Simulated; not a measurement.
# SiNi2: field gradients as cell or settings change, part 3 of 4

More tests of how the quadrupolar parameters of SiNi2 respond to changes of cell, atoms or settings. The cell is a structure deposited in the COD. Its positions were relaxed in an earlier run. Planned: z stretched by +2 %, ions relaxed; z stretched by +3 %, ions relaxed; functional LDA at the relaxed positions; functional PBEsol at the relaxed positions.

DFT, PBE, plane-wave PAW, default files, scalar-relativistic, as far as a step names no other.

## Step 4: Functional LDA at the relaxed positions

Contents of input.yaml:

```yaml
crystal:
  lattice:
    - [3.8050014457, 0.0, 0.0]
    - [-1.9025007228, 3.2952279134, 0.0]
    - [0.0, 0.0, 4.89]
  atoms:
    - { symbol: Si, position: [0.3333333333, 0.6666666667, 0.75] }
    - { symbol: Si, position: [0.6666666667, 0.3333333333, 0.25] }
    - { symbol: Ni, position: [0.0, 0.0, 0.0], spin: 1.5 }
    - { symbol: Ni, position: [0.0, 0.0, 0.5], spin: 1.5 }
    - { symbol: Ni, position: [0.3333333333, 0.6666666667, 0.25], spin: 1.5 }
    - { symbol: Ni, position: [0.6666666667, 0.3333333333, 0.75], spin: 1.5 }
magnetization:
  spin_polarized: true
kpoints:
  mp_grid: { grid: [14, 14, 10] }
scf:
  occupations: { method: fermi_dirac, width: 0.05 }
hamiltonian:
  xc: lda
  pseudopotentials: { kind: paw }
output:
  forces: true
  stress: true
  populations: true
  efg: { quadrupole_moments_barn: { Ni: 0.162 }, contact_densities: true }
  write_density: true
  write_potential: true
  elf: true
  volumetric_format: npy
```

The run is started by

```console
$ dft run input.yaml --threads 1 --pin off --max-ram 3072MiB --backend cpu --events-out ev --progress --plain --runs-dir out
```

What it wrote:

```text
Warning: RAYON_NUM_THREADS=1 ignored (pool sized by the plan → 1); use --threads N
Engine: dft, x86_64-unknown-linux-gnu
Pseudopotentials: kind: paw
Pseudopotential: Si, paw, valence charge 4, recommended cutoff 420 eV (normal), Si.paw
Pseudopotential: Ni, paw, valence charge 18, recommended cutoff 420 eV (normal), Ni.paw
Functional definition: SPW92
  exchange = slater_x
  correlation = pw_c
Crystal: 6 atoms, lattice volume = 61.313 Å³
Basis set: ecut = 420 eV, 1205 PW (Γ)
Bands: 52, of which v1, the nominal top of the filled ones, is band 40 counted from 1 (39 counted from 0)
Symmetry: 24 space group operations
Space group: P63/mmc (ITA 194), of the structure as read, at distance tolerance 3.9e-5 Å
Magnetic group: BNS 194.263 (UNI 1493), of the structure as read, at distance tolerance 3.9e-5 Å
k-points: 144 of 1960
Non-local potential: Si, projectors of the file, l = 0: 2, l = 1: 2, l = 2: 2
Non-local potential: Ni, projectors of the file, l = 0: 3, l = 1: 2, l = 2: 3, l = 3: 1
PAW form: soft (Blöchl's): semilocal exchange-correlation on the pseudo side does not see the compensation charge
PAW frozen core: Si, regenerated for the run's functional, and the local potential with it (the file was generated under x = pbe(κ = 0.804, μ = 0.2195149727645171), c = pbe(β = 0.06672455060314922))
PAW frozen core: Ni, regenerated for the run's functional, and the local potential with it (the file was generated under x = pbe(κ = 0.804, μ = 0.2195149727645171), c = pbe(β = 0.06672455060314922))
PAW one-centre angular grid: Si, 110 points (default); XC on 64 Gauss nodes
PAW one-centre angular grid: Ni, 590 points (default); XC on 64 Gauss nodes
Initial density: superposition of atomic densities (chi_scale 0.1, normalization cell)
Starting moments: Σ|m| = 6 μB on 4 of 6 sites
Initial wavefunctions: pseudopotential atomic-orbital guess
Functional: x = slater, c = lda
SCF iter   1: F=—  HF=-24309.332237 eV  |F-HF|=—  |Δ(HF+E_count)|=         —  Δρ=1.99e-1 (↑1.99e-1 ↓1.00e-1)  dr2=4.43e0  dr2_m=1.22e1  M=0.865 μB ∫|m|=1.079 μB  β_m=0.30  ethr=3.10e-3  ⟨swp⟩=6.3  Hψ=54686  notcnv=0  defer=68
Mixer restart at iter 1: flushing history
preconditioner: auto → Kerker (q_TF=auto, 2.852 Å⁻¹)  [metal: Δε(μ)=0.001 eV  Ē_g=8.878 eV  σ=0.050 eV  W_gap=0.01  n_scr=22 (ndim 8)  ℏωp=32.9 eV  f_vac=0.000  D(μ)=3.51/eV (n_scr^D=34)]
spin=Collinear: Kerker preconditioning applied to the charge; magnetization (m = ρ↑ − ρ↓) channel mixes plain (no charge-response kernel on spin).
SCF iter   2: F=—  HF=-24307.932721 eV  |F-HF|=—  |Δ(HF+E_count)|=    1.40e0  Δρ=1.31e-1 (↑9.83e-2 ↓1.31e-1)  dr2=8.41e-1  dr2_m=7.28e0  M=0.594 μB ∫|m|=0.740 μB  β_m=0.54  ethr=3.10e-3  ⟨swp⟩=2.4  Hψ=25026  notcnv=0  defer=1178
SCF iter   3: F=—  HF=-24312.521216 eV  |F-HF|=—  |Δ(HF+E_count)|=    4.59e0  Δρ=6.70e-2 (↑5.70e-2 ↓6.70e-2)  dr2=3.96e-1  dr2_m=2.11e0  M=0.303 μB ∫|m|=0.394 μB  β_m=0.77  ethr=1.05e-3  ⟨swp⟩=3.0  Hψ=30348  notcnv=0  defer=1181
SCF iter   4: F=—  HF=-24314.764485 eV  |F-HF|=—  |Δ(HF+E_count)|=    2.24e0  Δρ=3.22e-2 (↑3.20e-2 ↓3.22e-2)  dr2=1.81e0  dr2_m=3.00e-3  M=0.010 μB ∫|m|=0.029 μB  β_m=0.71  ethr=4.95e-4  ⟨swp⟩=3.0  Hψ=29765  notcnv=0  defer=1278
SCF iter   5: F=—  HF=-24314.515150 eV  |F-HF|=—  |Δ(HF+E_count)|=   2.49e-1  Δρ=2.18e-2 (↑1.93e-2 ↓2.18e-2)  dr2=7.24e-1  dr2_m=1.47e-3  M=0.006 μB ∫|m|=0.017 μB  β_m=0.55  ethr=4.95e-4  ⟨swp⟩=3.0  Hψ=30817  notcnv=0  defer=1299
SCF iter   6: F=—  HF=-24314.383832 eV  |F-HF|=—  |Δ(HF+E_count)|=   1.31e-1  Δρ=5.29e-3 (↑5.29e-3 ↓3.32e-3)  dr2=1.78e-2  dr2_m=8.22e-4  M=0.006 μB ∫|m|=0.011 μB  β_m=0.77  ethr=4.95e-4  ⟨swp⟩=2.7  Hψ=23713  notcnv=0  defer=1358
SCF iter   7: F=—  HF=-24314.391019 eV  |F-HF|=—  |Δ(HF+E_count)|=   7.19e-3  Δρ=3.41e-3 (↑8.90e-4 ↓3.41e-3)  dr2=5.62e-3  dr2_m=1.37e-3  M=-0.006 μB ∫|m|=0.010 μB  β_m=0.87  ethr=2.23e-5  ⟨swp⟩=2.0  Hψ=24624  notcnv=0  defer=1354
SCF iter   8: F=—  HF=-24314.393156 eV  |F-HF|=—  |Δ(HF+E_count)|=   2.14e-3  Δρ=3.48e-4 (↑3.21e-4 ↓3.48e-4)  dr2=1.97e-4  dr2_m=5.47e-7  M=0.000 μB ∫|m|=0.000 μB  β_m=0.94  ethr=7.02e-6  ⟨swp⟩=2.0  Hψ=22259  notcnv=0  defer=1354
SCF iter   9: F=—  HF=-24314.393140 eV  |F-HF|=—  |Δ(HF+E_count)|=   1.63e-5  Δρ=1.82e-4 (↑1.74e-4 ↓1.82e-4)  dr2=5.71e-5  dr2_m=5.49e-8  M=-0.000 μB ∫|m|=0.000 μB  β_m=0.97  ethr=2.47e-7  ⟨swp⟩=2.0  Hψ=21069  notcnv=0  defer=1354
SCF iter  10: F=—  HF=-24314.393134 eV  |F-HF|=—  |Δ(HF+E_count)|=   5.56e-6  Δρ=2.75e-5 (↑2.75e-5 ↓2.57e-5)  dr2=1.31e-6  dr2_m=2.92e-9  M=-0.000 μB ∫|m|=0.000 μB  β_m=0.85  ethr=7.14e-8  ⟨swp⟩=1.5  Hψ=15760  notcnv=0  defer=1354
SCF iter  11: F=—  HF=-24314.393134 eV  |F-HF|=—  |Δ(HF+E_count)|=   2.16e-7  Δρ=2.72e-5 (↑2.65e-5 ↓2.72e-5)  dr2=1.19e-6  dr2_m=4.37e-10  M=-0.000 μB ∫|m|=0.000 μB  β_m=0.92  ethr=1.64e-9  ⟨swp⟩=2.4  Hψ=25860  notcnv=0  defer=1354
SCF iter  12: F=—  HF=-24314.393134 eV  |F-HF|=—  |Δ(HF+E_count)|=   8.81e-8  Δρ=1.67e-5 (↑1.50e-5 ↓1.67e-5)  dr2=3.94e-7  dr2_m=5.65e-10  M=-0.000 μB ∫|m|=0.000 μB  β_m=0.73  ethr=1.49e-9  ⟨swp⟩=1.1  Hψ=15085  notcnv=0  defer=1354
SCF iter  13: F=—  HF=-24314.393134 eV  |F-HF|=—  |Δ(HF+E_count)|=   3.68e-8  Δρ=2.69e-6 (↑2.25e-6 ↓2.69e-6)  dr2=9.00e-9  dr2_m=3.58e-11  M=-0.000 μB ∫|m|=0.000 μB  β_m=0.87  ethr=4.93e-10  ⟨swp⟩=2.0  Hψ=18160  notcnv=0  defer=1354
SCF iter  14: F=-24314.393134 eV  HF=-24314.393134 eV  |F-HF|=1.28e-9  |Δ(HF+E_count)|=   1.67e-9  Δρ=8.93e-7 (↑8.93e-7 ↓8.87e-7)  dr2=1.30e-9  dr2_m=2.97e-13  M=-0.000 μB ∫|m|=0.000 μB  ethr=1.13e-11  ⟨swp⟩=11.3  Hψ=94946  notcnv=0
SCF 1 converged in 14 iterations: F = -24314.393134 eV  dr2 = 1.30e-9
WARN: the starting moments were not kept: the SCF closed with an absolute magnetisation of 6.6e-7 μB, where they sum to 6 μB in size (4 sites). That is at most 0.1 of that sum. Measured as dr2_m measures the in/out step, that magnetisation stands 3.6e-13 eV from none, at or under the dr2_threshold of 1.0e-7 eV: it is no larger than a step whose dr2_m would equal this threshold. The system may hold no moment; this SCF shows only that its start led to no more than that. To try another start: raise the starting moments (crystal.atoms[].spin, magnetization.per_species, magnetization.initial_magnetization, or on a non-collinear deck that types none of these the spinor_matrix: blocks that start its atoms; where the total moment is fixed, keep their sum and leave initial_magnetization as it is; typed ones take the place of any that the run laid by itself, positive ones on a crystal's lanthanoids without a Hubbard term where scf.initial_density.shell_occupations: [] is typed) or, if the notice of its spin-set hold's release reads "site moments contracting" or "site moments show no strong build", lengthen the hold (scf.mixing.spin_hold: { on: { confirm: 4 } }). Each may lead to a state that holds a moment. A second SCF, from the converged charge density, with the starting moments and any scf.initial_density.shell_occupations laid on it anew, would have followed, and was not run: the deck does not ask for one (magnetization.retry_lost_moments is false, the default). To let it run, set magnetization.retry_lost_moments: true and run the deck again, where that key's refused combinations let it; where memory then withholds it, that run's warning says so.
SCF converged after 14 iterations
Magnetization: -0.0000 μB (40.0000 up, 40.0000 down)
Absolute magnetization: 0.0000 μB (∫|ρ↑−ρ↓|, with the PAW one-centre terms)
Spin contamination: 0.0000 ħ² per cell (⟨S²⟩ above its minimum at these occupations)
Per-site moments (μB) at R_I (Å): [(-2.6357411391934087e-8, 0.9061876761867482), (-2.6357411135806104e-8, 0.9061876761867482), (-2.3964523879802917e-7, 1.0085625), (-2.396452392354536e-7, 1.0085625), (-2.1455068172431736e-9, 0.9061876761867482), (-2.1455068051576223e-9, 0.9061876761867482)]
Free energy (F): -24314.393134 eV
Harris-Foulkes:  -24314.393134 eV  (|F-HF|=1.28e-9)
Internal energy: -24314.365567 eV  (E = F + TS)
E sigma→0 (E₀):  -24314.379351 eV
Entropy (-TS):   -0.027567 eV (-4.594 meV/atom)
Fermi energy:    18.268009 eV
--- Per-component energies (eV) ---
  E_band       = -1057.749913
  E_kinetic    = 1241.192345
  E_local      = -15556.413762  (includes V_loc(G=0)·N_el)
  E_nonlocal   = 2612.299002
  E_hartree    = 6656.592795
  E_xc         = -458.780496
  E_vxc        = -546.543454  (∫ρ·V_xc dr)
  E_paw        = -7232.065532  (= ΣΔE_a)
  E_vpaw       = -2121.475203  (= ΣTr[D̂ρ^β])
  E_aug_tail   = 0.001760  (compensation charges beyond the density's cutoff)
  E_ewald      = -11579.096823
  E_core_change = 1.905143  (= ΣΔE_core)
  E_smearing   = -0.027567  (= −TS)
  E_closure    = 0.000000  (closes the sum)
  Σ components = -24314.393134   (vs F -24314.393134, Δ=0.00e0)
--- Forces (eV/Å), atoms counted from 1 ---
  atom   1  Si    -0.00000000    -0.00000000     0.00000000
  atom   2  Si     0.00000000     0.00000000    -0.00000000
  atom   3  Ni     0.00000000     0.00000000    -0.00000000
  atom   4  Ni    -0.00000000     0.00000000     0.00000000
  atom   5  Ni    -0.00000000    -0.00000000     0.00000000
  atom   6  Ni     0.00000000     0.00000000    -0.00000000
  max |Σ_I F_I| component: 2.78e-17 eV/Å
--- Stress (GPa, compression-positive) ---
        4.248985      -0.000000       0.000000
       -0.000000       4.248985      -0.000000
        0.000000      -0.000000       0.509148
  P = ⅓ Tr σ = 3.0024 GPa (30.024 kbar)
--- PAW observables at the nuclei: V_zz in 10²¹ V/m², potentials from the cell's mean, atoms counted from 1 ---
  atom   1  Si V_zz =    +4.122056   η = 0.0000   by run symmetry: allowed
            electrostatic potential = -1369.646729 V   contact ρ = 12689.771964 e/Å³   contact ρ_s (e/Å³): all electrons -0.000000, valence -0.000000
  atom   2  Si V_zz =    +4.122056   η = 0.0000   by run symmetry: allowed
            electrostatic potential = -1369.646729 V   contact ρ = 12689.771964 e/Å³   contact ρ_s (e/Å³): all electrons -0.000000, valence -0.000000
  atom   3  Ni V_zz =    -1.438709   η = 0.0000   by run symmetry: allowed   C_q = -5.6356 MHz
            electrostatic potential = -3576.555995 V   contact ρ = 129692.574382 e/Å³   contact ρ_s (e/Å³): all electrons +0.000000, valence -0.000000
  atom   4  Ni V_zz =    -1.438709   η = 0.0000   by run symmetry: allowed   C_q = -5.6356 MHz
            electrostatic potential = -3576.555995 V   contact ρ = 129692.574382 e/Å³   contact ρ_s (e/Å³): all electrons +0.000000, valence -0.000000
  atom   5  Ni V_zz =    +1.369342   η = 0.0000   by run symmetry: allowed   C_q = +5.3639 MHz
            electrostatic potential = -3576.403681 V   contact ρ = 129701.290964 e/Å³   contact ρ_s (e/Å³): all electrons -0.000000, valence +0.000000
  atom   6  Ni V_zz =    +1.369342   η = 0.0000   by run symmetry: allowed   C_q = +5.3639 MHz
            electrostatic potential = -3576.403681 V   contact ρ = 129701.290964 e/Å³   contact ρ_s (e/Å³): all electrons -0.000000, valence +0.000000
--- Band table (eV; the first three rows and the last of 288) ---
  k-point 0 ↑: bands = ["-84.5952", "-84.5937", "-84.3372", "-84.3230", "-45.5104", "-45.5104", "-45.5045", "-45.5045", "-45.3466", "-45.3427", "-45.2720", "-45.1618", "-45.1618", "-45.1556", "-45.1556", "-45.1212", "5.1621", "9.7366", "11.4124", "12.8016", "12.8016", "14.0127", "14.0127", "14.0534", "14.1645", "14.1645", "14.7533", "14.7533", "16.0789", "16.0789", "16.2488", "16.7492", "16.7492", "16.7828", "16.7828", "16.8862", "17.5939", "17.5939", "18.3876", "21.1591", "21.1591", "21.2447", "21.3552", "21.3552", "21.6789", "22.6937", "22.6937", "24.2692", "26.7725", "26.7725", "27.8601", "27.8601"]
  k-point 1 ↑: bands = ["-84.5951", "-84.5938", "-84.3369", "-84.3234", "-45.5102", "-45.5102", "-45.5047", "-45.5047", "-45.3467", "-45.3429", "-45.2682", "-45.1617", "-45.1617", "-45.1558", "-45.1558", "-45.1248", "5.2245", "9.3925", "11.7119", "12.8151", "12.8151", "13.8701", "13.8701", "14.0653", "14.2913", "14.2913", "14.7489", "14.7489", "16.1210", "16.1210", "16.2285", "16.7473", "16.7473", "16.7826", "16.7826", "16.9180", "17.5604", "17.5604", "18.4780", "21.2249", "21.2249", "21.2437", "21.3700", "21.3700", "21.5749", "22.6243", "22.6243", "24.3828", "26.1077", "26.1077", "28.3493", "28.4509"]
  k-point 2 ↑: bands = ["-84.5950", "-84.5939", "-84.3359", "-84.3244", "-45.5098", "-45.5098", "-45.5051", "-45.5051", "-45.3467", "-45.3433", "-45.2572", "-45.1613", "-45.1613", "-45.1562", "-45.1562", "-45.1354", "5.4107", "8.7143", "12.2634", "12.8560", "12.8560", "13.6706", "13.6706", "14.0836", "14.4440", "14.4440", "14.7386", "14.7386", "16.1838", "16.2393", "16.2393", "16.7430", "16.7430", "16.7823", "16.7823", "16.9302", "17.4631", "17.4631", "18.8205", "21.2544", "21.3394", "21.4157", "21.4157", "21.4206", "21.4206", "22.4471", "22.4471", "24.6111", "25.1672", "25.1672", "27.8098", "27.9294"]
  k-point 143 ↓: bands = ["-84.5940", "-84.5940", "-84.3306", "-84.3306", "-45.5113", "-45.5113", "-45.5085", "-45.5085", "-45.3500", "-45.3500", "-45.1936", "-45.1936", "-45.1634", "-45.1634", "-45.1491", "-45.1491", "9.1816", "9.1816", "11.1992", "11.1992", "12.1869", "12.1869", "14.0569", "14.0569", "14.8322", "14.8322", "15.1415", "15.1415", "15.5251", "15.5251", "15.8061", "15.8061", "16.4493", "16.4493", "16.7691", "16.7691", "16.7989", "16.7989", "17.1078", "17.1078", "18.0782", "18.0782", "23.8703", "23.8703", "24.6009", "24.6009", "26.1569", "26.1569", "27.0783", "27.0783", "27.7464", "27.7464"]
--- Löwdin populations: 6 sites ---
  site symbol       q [e]    m [muB]
     0     Si      4.3965    -0.0000
     1     Si      4.3965    -0.0000
     2     Ni     17.5620    -0.0000
     3     Ni     17.5620    -0.0000
     4     Ni     17.6021    -0.0000
     5     Ni     17.6021    -0.0000
  spilling = 0.010984 (of n_electrons = 80.000000)
```

It took 51 s on 1 thread of Intel Xeon 6975P-C (Granite Rapids), shared host; peak memory 0.91 GiB.

At the end: no gap over 0.1 eV on the mesh, largest force 0.000 eV/Å, pressure 3.0 GPa.

What changed since step 2 (V_zz in 10²¹ V/m²):

```
site  atoms  V_zz, changed cell  V_zz, LDA  η, changed cell  η, LDA
  Si   1, 2                4.48       4.12             0.00    0.00
 Ni3   3, 4               -0.98      -1.44             0.00    0.00
 Ni5   5, 6                1.13       1.37             0.00    0.00
```

The sizes of the gradients above 0.15 moved by 21 % in the median, 47 % at the site that moves most (small gradients counted from 0.15; Ni3, -0.98 to -1.44). The two runs have different cells, so this isn't the effect of the setting alone.

(Continued in part 4 of 4.)
